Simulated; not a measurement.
**Ionisation energy and size from Rb to Pd**

Aim: how ionisation energy and size change along these elements, and how far this level of theory lands from NIST. Each species and its ion are run in their NIST ground configurations.

Method: scalar-relativistic Kohn-Sham, PBE, spin-unpolarised, spherical densities, point nucleus. Code: a radial shooting solver on a logarithmic mesh, Libxc functionals.

## 1. The atom as given

```
species : Rb, Sr, Zr, Nb, Mo, Tc, Ru, Rh, Pd
runs    : 18, each species and its next ion
```

## 2. Rb, [Kr] 5s1

Settings of this run:

```text
Z 37
configuration [Kr] 5s1
relativity scalar-relativistic
functional pbe,pbe
spin unpolarised
nucleus point
c 137.035999084
```

## 3. Rb⁺, [Kr]

Settings of this run:

```text
Z 37
configuration [Kr]
relativity scalar-relativistic
functional pbe,pbe
spin unpolarised
nucleus point
c 137.035999084
```

## 4. Sr, [Kr] 5s2

Settings of this run:

```text
Z 38
configuration [Kr] 5s2
relativity scalar-relativistic
functional pbe,pbe
spin unpolarised
nucleus point
c 137.035999084
```

## 5. Sr⁺, [Kr] 5s1

Settings of this run:

```text
Z 38
configuration [Kr] 5s1
relativity scalar-relativistic
functional pbe,pbe
spin unpolarised
nucleus point
c 137.035999084
```

## 6. Zr, [Kr] 4d2 5s2

Settings of this run:

```text
Z 40
configuration [Kr] 4d2 5s2
relativity scalar-relativistic
functional pbe,pbe
spin unpolarised
nucleus point
c 137.035999084
```

## 7. Zr⁺, [Kr] 4d2 5s1

Settings of this run:

```text
Z 40
configuration [Kr] 4d2 5s1
relativity scalar-relativistic
functional pbe,pbe
spin unpolarised
nucleus point
c 137.035999084
```

## 8. Nb, [Kr] 4d4 5s1

Settings of this run:

```text
Z 41
configuration [Kr] 4d4 5s1
relativity scalar-relativistic
functional pbe,pbe
spin unpolarised
nucleus point
c 137.035999084
```

## 9. Nb⁺, [Kr] 4d4

Settings of this run:

```text
Z 41
configuration [Kr] 4d4
relativity scalar-relativistic
functional pbe,pbe
spin unpolarised
nucleus point
c 137.035999084
```

## 10. Mo, [Kr] 4d5 5s1

Settings of this run:

```text
Z 42
configuration [Kr] 4d5 5s1
relativity scalar-relativistic
functional pbe,pbe
spin unpolarised
nucleus point
c 137.035999084
```

## 11. Mo⁺, [Kr] 4d5

Settings of this run:

```text
Z 42
configuration [Kr] 4d5
relativity scalar-relativistic
functional pbe,pbe
spin unpolarised
nucleus point
c 137.035999084
```

## 12. Tc, [Kr] 4d5 5s2

Settings of this run:

```text
Z 43
configuration [Kr] 4d5 5s2
relativity scalar-relativistic
functional pbe,pbe
spin unpolarised
nucleus point
c 137.035999084
```

## 13. Tc⁺, [Kr] 4d5 5s1

Settings of this run:

```text
Z 43
configuration [Kr] 4d5 5s1
relativity scalar-relativistic
functional pbe,pbe
spin unpolarised
nucleus point
c 137.035999084
```

## 14. Ru, [Kr] 4d7 5s1

Settings of this run:

```text
Z 44
configuration [Kr] 4d7 5s1
relativity scalar-relativistic
functional pbe,pbe
spin unpolarised
nucleus point
c 137.035999084
```

## 15. Ru⁺, [Kr] 4d7

Settings of this run:

```text
Z 44
configuration [Kr] 4d7
relativity scalar-relativistic
functional pbe,pbe
spin unpolarised
nucleus point
c 137.035999084
```

## 16. Rh, [Kr] 4d8 5s1

Settings of this run:

```text
Z 45
configuration [Kr] 4d8 5s1
relativity scalar-relativistic
functional pbe,pbe
spin unpolarised
nucleus point
c 137.035999084
```

## 17. Rh⁺, [Kr] 4d8

Settings of this run:

```text
Z 45
configuration [Kr] 4d8
relativity scalar-relativistic
functional pbe,pbe
spin unpolarised
nucleus point
c 137.035999084
```

## 18. Pd, [Kr] 4d10

Settings of this run:

```text
Z 46
configuration [Kr] 4d10
relativity scalar-relativistic
functional pbe,pbe
spin unpolarised
nucleus point
c 137.035999084
```

## 19. Pd⁺, [Kr] 4d9

Settings of this run:

```text
Z 46
configuration [Kr] 4d9
relativity scalar-relativistic
functional pbe,pbe
spin unpolarised
nucleus point
c 137.035999084
```

What does the calculation give? Wanted: for each run, species; configuration; Δ-SCF; NIST; −ε(HOMO); its level; widest level; its <r>.

As calculated:

```tsv
species	configuration	Δ-SCF (eV)	NIST (eV)	−ε(HOMO) (eV)	its level	widest level	its <r> (bohr)
Rb	[Kr] 5s1	4.154	4.177 (exp.)	2.232	5s	5s	5.25
Sr	[Kr] 5s2	5.885	5.695 (exp.)	3.526	5s	5s	4.33
Zr	[Kr] 4d2 5s2	7.137	6.634 (exp.)	3.599	4d	5s	3.73
Nb	[Kr] 4d4 5s1	6.637	6.759 (exp.)	3.040	4d	5s	3.73
Mo	[Kr] 4d5 5s1	6.890	7.092 (exp.)	3.753	4d	5s	3.60
Tc	[Kr] 4d5 5s2	8.154	7.119 (exp.)	5.043	5s	5s	3.30
Ru	[Kr] 4d7 5s1	7.292	7.361 (exp.)	4.240	5s	5s	3.39
Rh	[Kr] 4d8 5s1	7.461	7.459 (exp.)	4.300	5s	5s	3.31
Pd	[Kr] 4d10	9.115	8.337 (exp.)	4.048	4d	4d	1.59
```

What this shows: Reference values: NIST Atomic Spectra Database (exp. measured, semi-emp. semi-empirical, theory a theoretical value adopted there). By these runs, which need not match the measured order, Pd holds its electron most tightly (9.115 eV) and Rb least (4.154 eV); the widest outer orbital is the 5s of Rb. Against the measured or semi-empirical entries the Δ-SCF values err by +3.2 % on average (signed), at worst +14.5 % (Tc). For Zr, Nb, Mo the highest level isn't the widest one, so −ε(HOMO) and <r> belong to different orbitals, and Δ-SCF follows the ion's typed configuration. Elements between those listed are not part of this session, or gave no valid solution. Spin polarisation and multiplet splitting are left out, so open shells lie too high by an amount that depends on their filling.

**Sources of the measured values.**

NIST Atomic Spectra Database reports: ionisation energy of Rb 4.17713 eV; ionisation energy of Sr 5.69487 eV; ionisation energy of Zr 6.63413 eV; ionisation energy of Nb 6.75885 eV; ionisation energy of Mo 7.09243 eV; ionisation energy of Tc 7.11938 eV; ionisation energy of Ru 7.3605 eV; ionisation energy of Rh 7.4589 eV.

Cost: 18 timed runs behind this took 0.12 to 0.16 s of wall time each (median 0.15 s), on one thread (processor not recorded).
